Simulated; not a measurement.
# C2H7BGaNO: a spread of methods and bases

Aim: run C2H7BGaNO under a spread of inputs, and see what each costs and gives.

Method: the settings change from run to run; program: unnamed code, Gaussian basis.

### Step 1. The relaxed structure

An earlier PBE0-D4 in a triple-zeta def2 set relaxation fixed the geometry.

13 atoms, charge 0, spin multiplicity 1.

Atoms are counted from 1 here; the program's logs count them from 0.

Bond lengths: B1–Ga2 2.058 Å, B1–H7 1.194 Å, B1–H8 1.193 Å, Ga2–O3 1.845 Å, Ga2–N5 1.835 Å, O3–C4 1.403 Å, C4–N5 1.448 Å, C4–H9 1.104 Å, C4–H10 1.104 Å, N5–C6 1.427 Å, C6–H11 1.091 Å, C6–H12 1.100 Å, C6–H13 1.100 Å. Angles: Ga2–B1–H7 120.6°, Ga2–B1–H8 120.8°, H7–B1–H8 118.6°, B1–Ga2–O3 138.7°, B1–Ga2–N5 146.3°, O3–Ga2–N5 75.0°, Ga2–O3–C4 91.2°, O3–C4–N5 103.5°, O3–C4–H9 110.9°, O3–C4–H10 110.9°, N5–C4–H9 111.8°, N5–C4–H10 111.8°, H9–C4–H10 107.8°, Ga2–N5–C4 90.2°, Ga2–N5–C6 148.2°, C4–N5–C6 121.6°, N5–C6–H11 110.1°, N5–C6–H12 112.1° and more.

### Step 2. B2GP-PLYP/def2-TZVPD

Set apart from the defaults: unrestricted orbitals, coordinates scaled by 1.12, high accuracy.

Input file in.yaml:

```yaml
crystal:
  periodic: [false, false, false]
  atoms:
    - {symbol: B, position_ang: [-1.029414, -3.300587, -0.564712]}
    - {symbol: Ga, position_ang: [0.120538, -1.364707, -0.069680]}
    - {symbol: O, position_ang: [2.010052, -0.795057, 0.541824]}
    - {symbol: C, position_ang: [1.593047, 0.720194, 0.533926]}
    - {symbol: N, position_ang: [0.040592, 0.684420, 0.064686]}
    - {symbol: C, position_ang: [-0.817895, 2.023567, -0.088765]}
    - {symbol: H, position_ang: [-2.309784, -3.252541, -0.946172]}
    - {symbol: H, position_ang: [-0.432791, -4.492682, -0.476958]}
    - {symbol: H, position_ang: [1.722347, 1.219354, 1.657607]}
    - {symbol: H, position_ang: [2.296017, 1.367225, -0.250768]}
    - {symbol: H, position_ang: [-1.953920, 1.755797, -0.452127]}
    - {symbol: H, position_ang: [-0.904606, 2.643126, 0.972119]}
    - {symbol: H, position_ang: [-0.334173, 2.791847, -0.920970]}
basis:
  gaussian: {orbitals: def2-TZVPD}
magnetization: {spin_polarized: true, initial_magnetization: 0}
hamiltonian: {xc: {name: B2GP-PLYP}}
accuracy: high
```

Command:

```bash
$ dft run in.yaml --threads 2 --pin off --events-out ev --progress --plain --max-ram 22528MiB --backend cuda --devices 0, --max-vram 18GiB
```

The program printed:

```text
Functional definition: B2GP-PLYP
  name "B2GP-PLYP"
  cite "Karton, Tarnopolsky, Lamère, Schatz & Martin, J. Phys. Chem. A 112, 12868 (2008) doi:10.1021/jp801805p"
  cite "Becke, Phys. Rev. A 38, 3098 (1988) doi:10.1103/PhysRevA.38.3098"
  cite "Lee, Yang & Parr, Phys. Rev. B 37, 785 (1988) doi:10.1103/PhysRevB.37.785"
  parameter a = 0.65
  parameter c = 0.36
  exchange = (1 - a)*b88_x + a*exact_x
  correlation = (1 - c)*lyp_c + c*(mp2_os + mp2_ss)
5150 factors; integrals over basis functions are off by at most 2.6e-8 eV
mean field evaluation 1: about -58735.9784 eV, gradient 4.1e1 eV
mean field evaluation 2: about -58736.0680 eV, gradient 4.1e1 eV
mean field evaluation 4: about -58742.4570 eV, gradient 1.5e1 eV
mean field evaluation 8: about -58743.9080 eV, gradient 7.8e-1 eV
mean field evaluation 16: about -58743.9201 eV, gradient 1.5e-3 eV
mean field evaluation 32: about -58719.4691 eV, gradient 3.9e1 eV
mean field -58743.92006344 eV, -2158.7992442724 hartree, gradient 4.0e-8 eV, S^2 0.000000; 1 other end points of the search recorded, 0 dependent functions left out
14 core orbitals not correlated: weight in the atoms' cores, before any rotation towards them, 1.000 or more for the frozen orbitals, at most 0.000 for the correlated occupied ones
reference -58743.92009107 eV, -2158.7992452877 hartree; 21, 21 occupied and 270, 270 virtual orbitals, 5150 factors
second order -36.06012255 eV of doubles, -0.00000000 eV of singles
Total energy: -58756.90173519 eV, -2159.2763119098 hartree
```

Wall time 13 s (1 × H100 (card shared with other runs) with 2 threads of AMD EPYC 7R13, shared host); peak host memory 3 GiB.

⟨S²⟩ 0.000.

### Step 3. BLYP/6-31G*

Set apart from the defaults: unrestricted orbitals, a grid of angular degree 47, finite nuclei, D3(BJ) with three-body dispersion, the search for lower states set to light.

Input file in.yaml:

```yaml
crystal:
  periodic: [false, false, false]
  atoms:
    - {symbol: B, position_ang: [-0.919120, -2.946953, -0.504207]}
    - {symbol: Ga, position_ang: [0.107624, -1.218489, -0.062214]}
    - {symbol: O, position_ang: [1.794690, -0.709872, 0.483771]}
    - {symbol: C, position_ang: [1.422364, 0.643031, 0.476720]}
    - {symbol: N, position_ang: [0.036243, 0.611089, 0.057756]}
    - {symbol: C, position_ang: [-0.730264, 1.806756, -0.079254]}
    - {symbol: H, position_ang: [-2.062307, -2.904054, -0.844796]}
    - {symbol: H, position_ang: [-0.386421, -4.011323, -0.425856]}
    - {symbol: H, position_ang: [1.537810, 1.088709, 1.480006]}
    - {symbol: H, position_ang: [2.050015, 1.220737, -0.223900]}
    - {symbol: H, position_ang: [-1.744571, 1.567675, -0.403684]}
    - {symbol: H, position_ang: [-0.807684, 2.359934, 0.867963]}
    - {symbol: H, position_ang: [-0.298368, 2.492720, -0.822295]}
basis:
  gaussian: {orbitals: "6-31G*", final_grid: {core_spheres: 20, valence_spheres: 16, degree: 47}, nuclear_model: gaussian}
magnetization: {spin_polarized: true, initial_magnetization: 0}
hamiltonian: {xc: {name: BLYP}, dispersion: d3bjatm}
scf: {lower_state_search: light}
output: {forces: true}
```

Command:

```bash
$ dft run in.yaml --threads 2 --pin off --events-out ev --progress --plain --max-ram 22528MiB --backend cpu
```

The program printed, shortened:

```text
Functional definition: BLYP
  name "BLYP"
  cite "Becke, Phys. Rev. A 38, 3098 (1988) doi:10.1103/PhysRevA.38.3098"
  cite "Lee, Yang & Parr, Phys. Rev. B 37, 785 (1988) doi:10.1103/PhysRevB.37.785"
[...]
1490 factors; their error is unknown
[...]
mean field -58770.06103445 eV, -2159.7599072379 hartree, gradient 2.1e-5 eV, S^2 0.000000; 3 other end points of the search recorded, 0 dependent functions left out
[...]
reference -58770.06140945 eV, -2159.7599210191 hartree; 35, 35 occupied and 89, 89 virtual orbitals, 1490 factors
Total energy: -58770.61049784 eV, -2159.7800996452 hartree
Atom 0 at    -0.919120    -2.946953    -0.504207 Å, force     0.047134     0.106269     0.022447 eV/Å
Atom 1 at     0.107624    -1.218489    -0.062214 Å, force    -0.902071    -1.472114    -0.384949 eV/Å
Atom 2 at     1.794690    -0.709872     0.483771 Å, force     1.115004    -0.558983     0.291845 eV/Å
Atom 3 at     1.422364     0.643031     0.476720 Å, force     0.287674     0.462512     0.122683 eV/Å
Atom 4 at     0.036243     0.611089     0.057756 Å, force    -0.243253     0.515632    -0.034596 eV/Å
Atom 5 at    -0.730264     1.806756    -0.079254 Å, force    -0.280065     0.297042    -0.060578 eV/Å
Atom 6 at    -2.062307    -2.904054    -0.844796 Å, force    -0.140942     0.043909    -0.039024 eV/Å
Atom 7 at    -0.386421    -4.011323    -0.425856 Å, force     0.102507    -0.107472     0.022484 eV/Å
Atom 8 at     1.537810     1.088709     1.480006 Å, force     0.031521     0.169440     0.284970 eV/Å
Atom 9 at     2.050015     1.220737    -0.223900 Å, force     0.174239     0.206569    -0.193872 eV/Å
Atom 10 at    -1.744571     1.567675    -0.403684 Å, force    -0.316237    -0.085408    -0.101855 eV/Å
Atom 11 at    -0.807684     2.359934     0.867963 Å, force    -0.017701     0.190685     0.300346 eV/Å
Atom 12 at    -0.298368     2.492720    -0.822295 Å, force     0.142190     0.231919    -0.229901 eV/Å
Dipole moment:    -0.405723     0.213167    -0.105193 e Å
```

It took 9.5 s on 2 threads of AMD EPYC 7R13, shared host.

Largest force 1.769 eV/Å, dipole 2.26 D, ⟨S²⟩ 0.000.

### Step 4. PBE-QIDH/def2-mTZVP

Set apart from the defaults: charge +1, multiplicity 2.

Changes to in.yaml since step 3:

```diff
@@ -17,6 +17,6 @@
 basis:
-  gaussian: {orbitals: "6-31G*", final_grid: {core_spheres: 20, valence_spheres: 16, degree: 47}, nuclear_model: gaussian}
-magnetization: {spin_polarized: true, initial_magnetization: 0}
-hamiltonian: {xc: {name: BLYP}, dispersion: d3bjatm}
-scf: {lower_state_search: light}
+  gaussian: {orbitals: def2-mTZVP}
+total_charge: 1
+magnetization: {spin_polarized: true, initial_magnetization: 1}
+hamiltonian: {xc: {name: PBE-QIDH}}
 output: {forces: true}
```

Same command.

The program printed, shortened:

```text
Functional definition: PBE-QIDH
  name "PBE-QIDH"
  cite "Brémond, Sancho-García, Pérez-Jiménez & Adamo, J. Chem. Phys. 141, 031101 (2014) doi:10.1063/1.4890314"
  cite "Perdew, Burke & Ernzerhof, Phys. Rev. Lett. 77, 3865 (1996) doi:10.1103/PhysRevLett.77.3865"
[...]
1476 factors; integrals over basis functions are off by at most 1.0e-3 eV
[...]
mean field -58736.81681290 eV, -2158.5382046299 hartree, gradient 1.3e-6 eV, S^2 0.760086; 0 other end points of the search recorded, 0 dependent functions left out
14 core orbitals not correlated: weight in the atoms' cores, before any rotation towards them, 1.000 or more for the frozen orbitals, at most 0.000 for the correlated occupied ones
reference -58736.81682822 eV, -2158.5382051928 hartree; 21, 20 occupied and 122, 123 virtual orbitals, 1476 factors
second order -26.52173413 eV of doubles, -0.00000000 eV of singles
[...]
Atom 3 at     1.422364     0.643031     0.476720 Å, force     1.193041     0.065529     0.363048 eV/Å
Atom 4 at     0.036243     0.611089     0.057756 Å, force     0.266001     3.325523     0.338613 eV/Å
Atom 5 at    -0.730264     1.806756    -0.079254 Å, force    -0.929950     0.213244    -0.265350 eV/Å
Atom 6 at    -2.062307    -2.904054    -0.844796 Å, force     0.316783     0.100747     0.102913 eV/Å
Atom 7 at    -0.386421    -4.011323    -0.425856 Å, force     0.035997     0.413934     0.042595 eV/Å
Atom 8 at     1.537810     1.088709     1.480006 Å, force    -0.281538     0.063885    -0.286487 eV/Å
Atom 9 at     2.050015     1.220737    -0.223900 Å, force    -0.395812     0.034578     0.090721 eV/Å
Atom 10 at    -1.744571     1.567675    -0.403684 Å, force     0.260707    -0.009694     0.078375 eV/Å
Atom 11 at    -0.807684     2.359934     0.867963 Å, force     0.300166    -0.250965    -0.137094 eV/Å
Atom 12 at    -0.298368     2.492720    -0.822295 Å, force     0.185997    -0.280398     0.242474 eV/Å
Dipole moment:    -0.666912     0.659816    -0.148993 e Å
```

Run time: 41 s. Hardware: 2 threads of AMD EPYC 7R13, shared host; peak memory 0.99 GiB.

Largest force 3.353 eV/Å, ⟨S²⟩ 0.760.

### Step 5. BLYP/cc-pVTZ-DK

Options: D3(BJ) dispersion.

Changes to in.yaml since step 4:

```diff
@@ -17,6 +17,3 @@
 basis:
-  gaussian: {orbitals: def2-mTZVP}
-total_charge: 1
-magnetization: {spin_polarized: true, initial_magnetization: 1}
-hamiltonian: {xc: {name: PBE-QIDH}}
-output: {forces: true}
+  gaussian: {orbitals: cc-pVTZ-DK}
+hamiltonian: {xc: {name: BLYP}, dispersion: d3bj}
```

Command:

```bash
$ dft run in.yaml --threads 2 --pin off --events-out ev --progress --plain --max-ram 22528MiB --backend cuda --devices 0, --max-vram 18GiB
```

The program printed:

```text
Functional definition: BLYP
  name "BLYP"
  cite "Becke, Phys. Rev. A 38, 3098 (1988) doi:10.1103/PhysRevA.38.3098"
  cite "Lee, Yang & Parr, Phys. Rev. B 37, 785 (1988) doi:10.1103/PhysRevB.37.785"
  parameter beta = 0.0042
  parameter a = 0.04918
  parameter b = 0.132
  parameter c = 0.2533
  parameter d = 0.349
  exchange = b88_x(beta = beta)
  correlation = lyp_c(a = a, b = b, c = c, d = d)
1678 factors; their error is unknown
mean field evaluation 1: about -59281.4841 eV, gradient 1.0e2 eV
mean field evaluation 2: about -59074.5829 eV, gradient 2.7e2 eV
mean field evaluation 4: about -59296.1521 eV, gradient 5.3e1 eV
mean field evaluation 8: about -59302.2335 eV, gradient 5.0e-1 eV
mean field evaluation 16: about -59302.1945 eV, gradient 1.3e-3 eV
mean field -59302.19449371 eV, -2179.3154511727 hartree, gradient 5.1e-5 eV, S^2 0.000000; 1 other end points of the search recorded, 0 dependent functions left out
reference -59302.19493125 eV, -2179.3154672519 hartree; 35, 35 occupied and 256, 256 virtual orbitals, 1678 factors
Total energy: -59302.74424872 eV, -2179.3356542968 hartree
Relativity: scalar
```

Run time: 2.3 s. Hardware: 1 × H100 (card shared with other runs) with 2 threads of AMD EPYC 7R13, shared host; peak host memory 0.86 GiB.

### Step 6. SPW92/def2-TZVPD

Set apart from the defaults: charge -1, multiplicity 2, restricted open-shell orbitals, density fitting with def2-universal-jkfit, finite nuclei, the search for lower states set to full.

Changes to in.yaml since step 5:

```diff
@@ -17,3 +17,6 @@
 basis:
-  gaussian: {orbitals: cc-pVTZ-DK}
-hamiltonian: {xc: {name: BLYP}, dispersion: d3bj}
+  gaussian: {orbitals: def2-TZVPD, fitting: {mean_field: def2-universal-jkfit}, nuclear_model: gaussian}
+total_charge: -1
+magnetization: {spin_polarized: false, initial_magnetization: 1}
+hamiltonian: {xc: {name: SPW92}}
+scf: {lower_state_search: full}
```

Same command.

The program printed, shortened:

```text
Functional definition: SPW92
  name "SPW92"
  cite "Dirac, Proc. Camb. Phil. Soc. 26, 376 (1930) doi:10.1017/S0305004100016108"
  cite "Slater, Phys. Rev. 81, 385 (1951) doi:10.1103/PhysRev.81.385"
  cite "Perdew & Wang, Phys. Rev. B 45, 13244 (1992) doi:10.1103/PhysRevB.45.13244"
[...]
771 factors; integrals over basis functions are off by at most 8.7e-1 eV
[...]
mean field -58645.13233665 eV, -2155.1688622734 hartree, gradient 5.0e-5 eV, S^2 0.750000; 10 other end points of the search recorded, 0 dependent functions left out
reference -58645.13240018 eV, -2155.1688646082 hartree; 36, 35 occupied and 269, 270 virtual orbitals, 771 factors
Total energy: -58645.13240018 eV, -2155.1688646082 hartree
```

Wall time 15 s (1 × H100 (card shared with other runs) with 2 threads of AMD EPYC 7R13, shared host); peak host memory 0.86 GiB.

(Part 1 of 2 ends here.)
